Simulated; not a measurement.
# C₂H₇GaO₂: one molecule under many settings

How do the results and run time of C₂H₇GaO₂ respond when the settings are drawn wide?

Computed with an electronic-structure code, Gaussian basis. Level: the settings change from run to run.

### Step 1. The molecule

The structure was relaxed beforehand with PBE0-D4 in a triple-zeta def2 set.

SMILES `[CH3][GaH][O]CO`, 12 atoms, charge 0, spin multiplicity 1.

Atoms are counted from 1 here; the program's logs count them from 0.

Bond lengths: C1–Ga2 1.959 Å, C1–H6 1.093 Å, C1–H7 1.092 Å, C1–H8 1.091 Å, Ga2–O3 1.880 Å, Ga2–H9 1.569 Å, O3–C4 1.350 Å, C4–O5 1.479 Å, C4–H10 1.099 Å, C4–H11 1.099 Å, O5–H12 0.963 Å. Angles: Ga2–C1–H6 110.2°, Ga2–C1–H7 111.1°, Ga2–C1–H8 110.8°, H6–C1–H7 107.7°, H6–C1–H8 108.1°, H7–C1–H8 108.8°, C1–Ga2–O3 115.8°, C1–Ga2–H9 128.2°, O3–Ga2–H9 113.5°, Ga2–O3–C4 100.2°, O3–C4–O5 107.2°, O3–C4–H10 113.4°, O3–C4–H11 114.2°, O5–C4–H10 108.1°, O5–C4–H11 103.7°, H10–C4–H11 109.6°, C4–O5–H12 108.8°.

### Step 2. SVWN5/def2-TZVPD

Options: atoms shaken by 0.15 Å, the search for lower states set to full.

Input file in.yaml:

```yaml
crystal:
  periodic: [false, false, false]
  atoms:
    - {symbol: C, position_ang: [-1.922065, 0.100492, 0.114777]}
    - {symbol: Ga, position_ang: [-0.376821, 0.000313, 0.662974]}
    - {symbol: O, position_ang: [0.957865, -1.243034, 0.408870]}
    - {symbol: C, position_ang: [1.128764, -0.767799, -0.893003]}
    - {symbol: O, position_ang: [1.259991, 0.809213, -0.641644]}
    - {symbol: H, position_ang: [-2.750458, -0.060367, 0.770926]}
    - {symbol: H, position_ang: [-2.502053, 1.188239, 0.254138]}
    - {symbol: H, position_ang: [-1.984197, -0.129418, -0.797361]}
    - {symbol: H, position_ang: [0.095779, 1.029884, 1.948229]}
    - {symbol: H, position_ang: [2.883846, -1.107596, -0.722397]}
    - {symbol: H, position_ang: [0.991610, -1.087926, -1.356043]}
    - {symbol: H, position_ang: [1.934849, 1.337086, -0.360755]}
basis:
  gaussian: {orbitals: def2-TZVPD}
hamiltonian: {xc: {name: SVWN5}}
scf: {lower_state_search: full}
```

Launch:

```bash
$ dft run in.yaml --threads 4 --pin off --events-out ev --progress --plain --max-ram 10444MiB
```

Output:

```text
Functional definition: SVWN5
  name "SVWN5"
  cite "Dirac, Proc. Camb. Phil. Soc. 26, 376 (1930) doi:10.1017/S0305004100016108"
  cite "Slater, Phys. Rev. 81, 385 (1951) doi:10.1103/PhysRev.81.385"
  cite "Vosko, Wilk & Nusair, Can. J. Phys. 58, 1200 (1980) doi:10.1139/p80-159"
  exchange = slater_x
  correlation = vwn5_c
1449 factors; their error is unknown
mean field evaluation 1: about -58480.5204 eV, gradient 1.2e2 eV
mean field evaluation 2: about -58365.2440 eV, gradient 2.4e2 eV
mean field evaluation 4: about -58507.4540 eV, gradient 3.6e1 eV
mean field evaluation 8: about -58509.6455 eV, gradient 1.0e0 eV
mean field evaluation 16: about -58509.6099 eV, gradient 8.9e-3 eV
mean field evaluation 32: about -58461.1942 eV, gradient 1.2e2 eV
mean field -58509.60987178 eV, -2150.1885035501 hartree, gradient 5.7e-5 eV, S^2 0.000000; 1 other end points of the search recorded, 0 dependent functions left out
reference -58509.60993777 eV, -2150.1885059750 hartree; 33, 33 occupied and 238, 238 virtual orbitals, 1449 factors
Total energy: -58509.60993777 eV, -2150.1885059750 hartree
```

Wall time 3 s (4 threads of Arm Neoverse V1, shared host); peak memory 0.51 GiB.

### Step 3. SVWN5/aug-cc-pVDZ

Options: atoms shaken by 0.08 Å, relativity set to none, the search for lower states set to off.

Input file in.yaml:

```yaml
crystal:
  periodic: [false, false, false]
  atoms:
    - {symbol: C, position_ang: [-1.910743, 0.317047, 0.199700]}
    - {symbol: Ga, position_ang: [-0.140272, 0.302349, 0.988008]}
    - {symbol: O, position_ang: [0.921255, -1.368556, 0.467793]}
    - {symbol: C, position_ang: [1.461802, -0.886606, -0.688826]}
    - {symbol: O, position_ang: [1.065250, 0.645639, -0.624241]}
    - {symbol: H, position_ang: [-2.663024, -0.170473, 0.882164]}
    - {symbol: H, position_ang: [-2.313853, 1.317182, -0.041490]}
    - {symbol: H, position_ang: [-1.922408, -0.307578, -0.788983]}
    - {symbol: H, position_ang: [0.376540, 1.080797, 2.046638]}
    - {symbol: H, position_ang: [2.498772, -1.024761, -0.566543]}
    - {symbol: H, position_ang: [0.928655, -1.208701, -1.497480]}
    - {symbol: H, position_ang: [2.001013, 1.226153, -0.324631]}
basis:
  gaussian: {orbitals: aug-cc-pVDZ}
hamiltonian: {xc: {name: SVWN5}, pseudopotentials: {relativity: none}}
scf: {lower_state_search: off}
output: {forces: true}
```

Same command.

Output (excerpt; [...] marks lines left out):

```text
Functional definition: SVWN5
  name "SVWN5"
  cite "Dirac, Proc. Camb. Phil. Soc. 26, 376 (1930) doi:10.1017/S0305004100016108"
  cite "Slater, Phys. Rev. 81, 385 (1951) doi:10.1103/PhysRev.81.385"
  cite "Vosko, Wilk & Nusair, Can. J. Phys. 58, 1200 (1980) doi:10.1139/p80-159"
[...]
1698 factors; their error is unknown
[...]
mean field -58527.43082959 eV, -2150.8434116699 hartree, gradient 6.7e-7 eV, S^2 0.000000; 0 other end points of the search recorded, 0 dependent functions left out
[...]
reference -58527.43091605 eV, -2150.8434148475 hartree; 33, 33 occupied and 158, 158 virtual orbitals, 1698 factors
Total energy: -58527.43091605 eV, -2150.8434148475 hartree
Atom 0 at    -1.910743     0.317047     0.199700 Å, force    -0.544929    -1.463851    -0.991307 eV/Å
Atom 1 at    -0.140272     0.302349     0.988008 Å, force    -0.571482    -2.390063    -2.707883 eV/Å
[...]
Atom 4 at     1.065250     0.645639    -0.624241 Å, force     4.586082     1.675155     0.370478 eV/Å
Atom 5 at    -2.663024    -0.170473     0.882164 Å, force     0.331073     0.187980    -0.292641 eV/Å
Atom 6 at    -2.313853     1.317182    -0.041490 Å, force     0.132239     0.197677     0.029311 eV/Å
Atom 7 at    -1.922408    -0.307578    -0.788983 Å, force     0.070545     0.843721     1.356966 eV/Å
Atom 8 at     0.376540     1.080797     2.046638 Å, force     1.131555     1.360493     2.316212 eV/Å
Atom 9 at     2.498772    -1.024761    -0.566543 Å, force     2.288540     0.132596    -0.889180 eV/Å
Atom 10 at     0.928655    -1.208701    -1.497480 Å, force    -1.296731    -1.005295    -3.375201 eV/Å
Atom 11 at     2.001013     1.226153    -0.324631 Å, force    -3.674281    -2.250654    -1.180320 eV/Å
Dipole moment:     0.278627     0.403942    -0.188830 e Å
Checks for a lower state left out: stability, starts, cluster_reference, orbital_swaps, neighbouring_geometries, increment
```

Run time: 1.5 s. Hardware: 4 threads of Arm Neoverse V1, shared host; peak memory 0.28 GiB.

Largest force 5.547 eV/Å, dipole 2.53 D.

### Step 4. PBE0-DH/6-31G

Options: charge -1, multiplicity 2, atoms shaken by 0.15 Å, finite nuclei, high accuracy.

Input file in.yaml:

```yaml
crystal:
  periodic: [false, false, false]
  atoms:
    - {symbol: C, position_ang: [-2.126142, 0.230545, 0.146051]}
    - {symbol: Ga, position_ang: [-0.499678, 0.281245, 1.371716]}
    - {symbol: O, position_ang: [0.549484, -1.114640, 0.378253]}
    - {symbol: C, position_ang: [1.345891, -0.855021, -0.643509]}
    - {symbol: O, position_ang: [1.290962, 0.839827, -0.702190]}
    - {symbol: H, position_ang: [-2.799348, -0.272345, 0.970252]}
    - {symbol: H, position_ang: [-2.355830, 1.421409, 0.014067]}
    - {symbol: H, position_ang: [-1.947572, -0.487721, -0.714247]}
    - {symbol: H, position_ang: [0.064692, 1.277743, 2.041432]}
    - {symbol: H, position_ang: [2.698181, -1.315387, -0.825740]}
    - {symbol: H, position_ang: [1.133348, -0.931293, -1.652605]}
    - {symbol: H, position_ang: [1.972783, 0.935022, -0.246946]}
basis:
  gaussian: {orbitals: 6-31G, nuclear_model: gaussian}
total_charge: -1
magnetization: {spin_polarized: true, initial_magnetization: 1}
hamiltonian: {xc: {name: PBE0-DH}}
accuracy: high
output: {forces: true}
```

The command is unchanged.

Output (excerpt; [...] marks lines left out):

```text
Functional definition: PBE0-DH
  name "PBE0-DH"
  cite "Brémond & Adamo, J. Chem. Phys. 135, 024106 (2011) doi:10.1063/1.3604569"
  cite "Perdew, Burke & Ernzerhof, Phys. Rev. Lett. 77, 3865 (1996) doi:10.1103/PhysRevLett.77.3865"
[...]
1861 factors; integrals over basis functions are off by at most 6.8e-9 eV
[...]
mean field -58623.14825703 eV, -2154.3609622489 hartree, gradient 5.3e-8 eV, S^2 0.750842; 0 other end points of the search recorded, 0 dependent functions left out
13 core orbitals not correlated: weight in the atoms' cores, before any rotation towards them, 1.000 or more for the frozen orbitals, at most 0.000 for the correlated occupied ones
reference -58623.14825965 eV, -2154.3609623450 hartree; 21, 20 occupied and 45, 46 virtual orbitals, 1861 factors
second order -22.84850453 eV of doubles, -0.00000000 eV of singles
[...]
Atom 2 at     0.549484    -1.114640     0.378253 Å, force     1.286034    -1.104022    -0.300218 eV/Å
Atom 3 at     1.345891    -0.855021    -0.643509 Å, force     2.007710     2.390552     0.657712 eV/Å
Atom 4 at     1.290962     0.839827    -0.702190 Å, force    -8.653750    -3.879717    -6.737122 eV/Å
Atom 5 at    -2.799348    -0.272345     0.970252 Å, force     0.546954     1.205948    -2.163543 eV/Å
Atom 6 at    -2.355830     1.421409     0.014067 Å, force    -0.091319    -3.302334    -0.419602 eV/Å
Atom 7 at    -1.947572    -0.487721    -0.714247 Å, force    -0.447103     1.534312     0.837094 eV/Å
Atom 8 at     0.064692     1.277743     2.041432 Å, force     2.741799     4.580824     2.457511 eV/Å
Atom 9 at     2.698181    -1.315387    -0.825740 Å, force    -2.974647     1.371713     1.613718 eV/Å
Atom 10 at     1.133348    -0.931293    -1.652605 Å, force    -1.724702    -1.061760    -1.931728 eV/Å
Atom 11 at     1.972783     0.935022    -0.246946 Å, force    10.294946     2.640991     7.065907 eV/Å
Dipole moment:     0.350390     0.263621    -0.303135 e Å
```

Run time: 19 s. Hardware: 4 threads of Arm Neoverse V1, shared host; peak memory 0.49 GiB.

Largest force 12.763 eV/Å, ⟨S²⟩ 0.751.

### Step 5. RPBE/cc-pVTZ-DK

This run has atoms shaken by 0.08 Å, D3(BJ) with three-body dispersion, relativity set to none.

Input file in.yaml:

```yaml
crystal:
  periodic: [false, false, false]
  atoms:
    - {symbol: C, position_ang: [-1.969519, 0.312373, 0.148575]}
    - {symbol: Ga, position_ang: [-0.325229, 0.266038, 0.896629]}
    - {symbol: O, position_ang: [0.859799, -1.316823, 0.482620]}
    - {symbol: C, position_ang: [1.495936, -0.684827, -0.545578]}
    - {symbol: O, position_ang: [1.249126, 0.660412, -0.731440]}
    - {symbol: H, position_ang: [-2.730510, -0.401282, 0.806629]}
    - {symbol: H, position_ang: [-2.275845, 1.424426, -0.081848]}
    - {symbol: H, position_ang: [-1.982061, -0.188677, -0.804507]}
    - {symbol: H, position_ang: [0.371172, 1.054133, 2.214311]}
    - {symbol: H, position_ang: [2.504007, -0.961997, -0.746312]}
    - {symbol: H, position_ang: [0.862506, -1.140117, -1.514880]}
    - {symbol: H, position_ang: [1.932295, 1.102187, -0.285613]}
basis:
  gaussian: {orbitals: cc-pVTZ-DK}
hamiltonian: {xc: {name: RPBE}, dispersion: d3bjatm, pseudopotentials: {relativity: none}}
output: {forces: true}
```

Launched as before.

Output (excerpt; [...] marks lines left out):

```text
Functional definition: RPBE
  name "RPBE"
  cite "Hammer, Hansen & Nørskov, Phys. Rev. B 59, 7413 (1999) doi:10.1103/PhysRevB.59.7413"
  cite "Perdew, Burke & Ernzerhof, Phys. Rev. Lett. 77, 3865 (1996) doi:10.1103/PhysRevLett.77.3865"
[...]
1454 factors; their error is unknown
[...]
mean field -58363.73745924 eV, -2144.8277912649 hartree, gradient 2.5e-5 eV, S^2 0.000000; 0 other end points of the search recorded, 0 dependent functions left out
[...]
reference -58363.73750923 eV, -2144.8277931022 hartree; 33, 33 occupied and 228, 228 virtual orbitals, 1454 factors
WARN: the results are in doubt because the basis set is contracted for relativity, which is off
Total energy: -58365.00586284 eV, -2144.8744042376 hartree
Atom 0 at    -1.969519     0.312373     0.148575 Å, force    -4.233594     0.291949     0.312246 eV/Å
Atom 1 at    -0.325229     0.266038     0.896629 Å, force     4.550837    -1.275432     1.023511 eV/Å
Atom 2 at     0.859799    -1.316823     0.482620 Å, force    -0.565399     2.074780     1.957157 eV/Å
Atom 3 at     1.495936    -0.684827    -0.545578 Å, force    -3.521396    -4.760502    -3.771129 eV/Å
Atom 4 at     1.249126     0.660412    -0.731440 Å, force    -1.915231     1.556099     0.070031 eV/Å
Atom 5 at    -2.730510    -0.401282     0.806629 Å, force     1.363312     2.257396    -1.350430 eV/Å
Atom 6 at    -2.275845     1.424426    -0.081848 Å, force    -0.080552    -1.991784     0.749472 eV/Å
Atom 7 at    -1.982061    -0.188677    -0.804507 Å, force     0.176278    -0.312139    -0.695827 eV/Å
Atom 8 at     0.371172     1.054133     2.214311 Å, force    -0.564366    -0.378967    -0.884728 eV/Å
Atom 9 at     2.504007    -0.961997    -0.746312 Å, force     1.425824    -0.053106     0.310696 eV/Å
Atom 10 at     0.862506    -1.140117    -1.514880 Å, force     1.605050     0.879881     1.100979 eV/Å
Atom 11 at     1.932295     1.102187    -0.285613 Å, force     1.759235     1.711825     1.178021 eV/Å
Dipole moment:    -0.026687     0.427320    -0.156159 e Å
In doubt: the basis set is contracted for relativity, which is off
```

It took 3 s on 4 threads of Arm Neoverse V1, shared host; peak memory 0.36 GiB.

Largest force 7.020 eV/Å, dipole 2.19 D. The log holds a warning on this run.

### Step 6. r2SCANh/def2-TZVPP

Options: unrestricted orbitals, atoms shaken by 0.15 Å, the search for lower states set to full.

Input file in.yaml:

```yaml
crystal:
  periodic: [false, false, false]
  atoms:
    - {symbol: C, position_ang: [-1.939636, 0.032860, 0.095924]}
    - {symbol: Ga, position_ang: [-0.347351, 0.317721, 1.097078]}
    - {symbol: O, position_ang: [0.782834, -1.237187, 0.634217]}
    - {symbol: C, position_ang: [1.547060, -0.741620, -0.658984]}
    - {symbol: O, position_ang: [1.301374, 0.683316, -0.615808]}
    - {symbol: H, position_ang: [-2.662581, -0.384106, 0.774800]}
    - {symbol: H, position_ang: [-2.317681, 1.589532, -0.201494]}
    - {symbol: H, position_ang: [-1.847820, -0.508415, -0.609289]}
    - {symbol: H, position_ang: [0.197453, 1.125705, 2.073938]}
    - {symbol: H, position_ang: [2.563569, -1.072114, -1.008015]}
    - {symbol: H, position_ang: [0.865431, -1.187047, -1.499193]}
    - {symbol: H, position_ang: [2.124085, 1.222345, -0.336856]}
basis:
  gaussian: {orbitals: def2-TZVPP}
magnetization: {spin_polarized: true, initial_magnetization: 0}
hamiltonian: {xc: {name: r2SCANh}}
scf: {lower_state_search: full}
```

Same command.

Output (excerpt; [...] marks lines left out):

```text
Functional definition: r2SCANh
  name "r2SCANh"
  cite "Bursch, Neugebauer, Ehlert & Grimme, J. Chem. Phys. 156, 134105 (2022) doi:10.1063/5.0086040"
  cite "Furness, Kaplan, Ning, Perdew & Sun, J. Phys. Chem. Lett. 11, 8208 (2020) doi:10.1021/acs.jpclett.0c02405"
  cite "Furness, Kaplan, Ning, Perdew & Sun, J. Phys. Chem. Lett. 11, 9248 (2020) doi:10.1021/acs.jpclett.0c03077"
  parent r2scan
[...]
1466 factors; their error is unknown
[...]
mean field -58654.48729876 eV, -2155.5126507900 hartree, gradient 3.1e-5 eV, S^2 0.000000; 0 other end points of the search recorded, 0 dependent functions left out
reference -58654.48731345 eV, -2155.5126513298 hartree; 33, 33 occupied and 237, 237 virtual orbitals, 1466 factors
Total energy: -58654.48731345 eV, -2155.5126513298 hartree
```

It took 15 s on 4 threads of Arm Neoverse V1, shared host; peak memory 1.4 GiB.

⟨S²⟩ 0.000.

### Step 7. B97M-V/cc-pVDZ

Set apart from the defaults: density fitting with cc-pVTZ-jkfit, a point charge of 0.50 e beside it, high accuracy.

Input file in.yaml:

```yaml
crystal:
  periodic: [false, false, false]
  atoms:
    - {symbol: C, position_ang: [-1.995740, 0.279255, 0.148226]}
    - {symbol: Ga, position_ang: [-0.208068, 0.245500, 0.948689]}
    - {symbol: O, position_ang: [0.851730, -1.248774, 0.524774]}
    - {symbol: C, position_ang: [1.442158, -0.808670, -0.606244]}
    - {symbol: O, position_ang: [1.220871, 0.652485, -0.676713]}
    - {symbol: H, position_ang: [-2.712714, -0.221984, 0.803336]}
    - {symbol: H, position_ang: [-2.340849, 1.304957, 0.001956]}
    - {symbol: H, position_ang: [-1.999558, -0.234030, -0.814625]}
    - {symbol: H, position_ang: [0.316494, 1.052917, 2.187292]}
    - {symbol: H, position_ang: [2.525995, -0.991083, -0.632856]}
    - {symbol: H, position_ang: [0.982541, -1.186189, -1.530531]}
    - {symbol: H, position_ang: [1.994340, 1.100412, -0.319404]}
basis:
  gaussian: {orbitals: cc-pVDZ, fitting: {mean_field: cc-pVTZ-jkfit}, point_charges: [{charge: 0.50, position_ang: [6.766, -0.928, 0.547]}]}
hamiltonian: {xc: {name: B97M-V}}
accuracy: high
output: {forces: true}
```

Same command.

Output (excerpt; [...] marks lines left out):

```text
Functional definition: B97M-V
  name "B97M-V"
  cite "Mardirossian & Head-Gordon, J. Chem. Phys. 142, 074111 (2015) doi:10.1063/1.4907719"
  cite "Becke, J. Chem. Phys. 107, 8554 (1997) doi:10.1063/1.475007"
  cite "Vydrov & Van Voorhis, J. Chem. Phys. 133, 244103 (2010) doi:10.1063/1.3521275"
  # Of w^i u^j: cxij and so on, Table III.
[...]
  gx(w, u) = cx00 + cx01*u + cx02*u^2 + (cx10 + cx11*u)*w
  gss(w, u) = css00 + css02*u^2 + css10*w + (css32*w^3 + css42*w^4)*u^2
  gos(w, u) = cos00 + cos01*u + cos03*u^3 + cos10*w + cos32*w^3*u^2
[...]
      + integral(e_c_pw_mod_opposite_spin*gos(b97_w_opposite, b97_u_opposite)) + vv10(b, c)
733 factors; integrals over basis functions are off by at most 1.0e-1 eV
[...]
mean field -58648.81140007 eV, -2155.3040653606 hartree, gradient 4.3e-8 eV, S^2 0.000000; 0 other end points of the search recorded, 0 dependent functions left out
[...]
Atom 2 at     0.851730    -1.248774     0.524774 Å, force     0.282599    -0.237022     0.001396 eV/Å
Atom 3 at     1.442158    -0.808670    -0.606244 Å, force    -0.151425    -0.193331     0.114195 eV/Å
Atom 4 at     1.220871     0.652485    -0.676713 Å, force    -0.126733     0.147087    -0.182677 eV/Å
Atom 5 at    -2.712714    -0.221984     0.803336 Å, force    -0.104823    -0.065269     0.082460 eV/Å
Atom 6 at    -2.340849     1.304957     0.001956 Å, force    -0.064811     0.141449    -0.018937 eV/Å
Atom 7 at    -1.999558    -0.234030    -0.814625 Å, force    -0.028272    -0.077747    -0.146631 eV/Å
Atom 8 at     0.316494     1.052917     2.187292 Å, force     0.086302     0.023740     0.071181 eV/Å
Atom 9 at     2.525995    -0.991083    -0.632856 Å, force     0.250474    -0.027313    -0.056047 eV/Å
Atom 10 at     0.982541    -1.186189    -1.530531 Å, force    -0.014698    -0.011024    -0.158414 eV/Å
Atom 11 at     1.994340     1.100412    -0.319404 Å, force     0.099616     0.051046     0.079932 eV/Å
Dipole moment:     0.108820     0.292694    -0.221423 e Å
```

It took 34 s on 4 threads of Arm Neoverse V1, shared host; peak memory 0.54 GiB.

Largest force 0.561 eV/Å, dipole 1.84 D.

### Step 8. BHLYP/def2-mTZVP

Options: charge -1, multiplicity 2, atoms shaken by 0.03 Å, D4 dispersion.

Input file in.yaml:

```yaml
crystal:
  periodic: [false, false, false]
  atoms:
    - {symbol: C, position_ang: [-1.987547, 0.273665, 0.117927]}
    - {symbol: Ga, position_ang: [-0.220060, 0.268240, 1.015560]}
    - {symbol: O, position_ang: [0.822259, -1.206419, 0.529947]}
    - {symbol: C, position_ang: [1.414412, -0.857929, -0.629810]}
    - {symbol: O, position_ang: [1.202949, 0.627364, -0.645888]}
    - {symbol: H, position_ang: [-2.694038, -0.205817, 0.798546]}
    - {symbol: H, position_ang: [-2.363204, 1.310757, -0.049928]}
    - {symbol: H, position_ang: [-1.987334, -0.282844, -0.734488]}
    - {symbol: H, position_ang: [0.355898, 1.032029, 2.202009]}
    - {symbol: H, position_ang: [2.501364, -1.003625, -0.609310]}
    - {symbol: H, position_ang: [0.983293, -1.191658, -1.571745]}
    - {symbol: H, position_ang: [2.011404, 1.127904, -0.310316]}
basis:
  gaussian: {orbitals: def2-mTZVP}
total_charge: -1
magnetization: {spin_polarized: true, initial_magnetization: 1}
hamiltonian: {xc: {name: BHLYP}, dispersion: d4}
output: {forces: true}
```

Launched as before.

Output (excerpt; [...] marks lines left out):

```text
Functional definition: BHLYP
  name "BHLYP"
  cite "Becke, J. Chem. Phys. 98, 1372 (1993) doi:10.1063/1.464304"
  cite "Becke, Phys. Rev. A 38, 3098 (1988) doi:10.1103/PhysRevA.38.3098"
  cite "Lee, Yang & Parr, Phys. Rev. B 37, 785 (1988) doi:10.1103/PhysRevB.37.785"
[...]
1357 factors; integrals over basis functions are off by at most 1.0e-3 eV
[...]
mean field -58656.84182523 eV, -2155.5991780420 hartree, gradient 6.8e-5 eV, S^2 0.752944; 2 other end points of the search recorded, 0 dependent functions left out
[...]
reference -58656.84203037 eV, -2155.5991855806 hartree; 34, 33 occupied and 109, 110 virtual orbitals, 1357 factors
Total energy: -58657.18521318 eV, -2155.6117973161 hartree
Atom 0 at    -1.987547     0.273665     0.117927 Å, force    -0.789084     2.171306     2.689139 eV/Å
Atom 1 at    -0.220060     0.268240     1.015560 Å, force    -0.288740    -0.114086     0.241429 eV/Å
Atom 2 at     0.822259    -1.206419     0.529947 Å, force     0.229083    -1.756576    -0.730931 eV/Å
Atom 3 at     1.414412    -0.857929    -0.629810 Å, force     0.366586     2.080270     1.238308 eV/Å
Atom 4 at     1.202949     0.627364    -0.645888 Å, force     1.128227     0.193844    -0.735838 eV/Å
Atom 5 at    -2.694038    -0.205817     0.798546 Å, force     0.055350     0.170881    -0.154488 eV/Å
Atom 6 at    -2.363204     1.310757    -0.049928 Å, force     0.250123    -0.919595    -0.175887 eV/Å
Atom 7 at    -1.987334    -0.282844    -0.734488 Å, force     0.080057    -1.210374    -2.508629 eV/Å
Atom 8 at     0.355898     1.032029     2.202009 Å, force     0.183771     0.579664     0.523663 eV/Å
Atom 9 at     2.501364    -1.003625    -0.609310 Å, force    -0.119599    -0.179629    -0.266228 eV/Å
Atom 10 at     0.983293    -1.191658    -1.571745 Å, force    -0.171904    -0.308248     0.174924 eV/Å
Atom 11 at     2.011404     1.127904    -0.310316 Å, force    -0.923872    -0.707458    -0.295462 eV/Å
Dipole moment:    -0.103259    -0.109371    -0.421007 e Å
```

Run time: 6 s. Hardware: 4 threads of Arm Neoverse V1, shared host; peak memory 0.54 GiB.

Largest force 3.545 eV/Å, ⟨S²⟩ 0.753.

(Continued in part 2 of 2.)
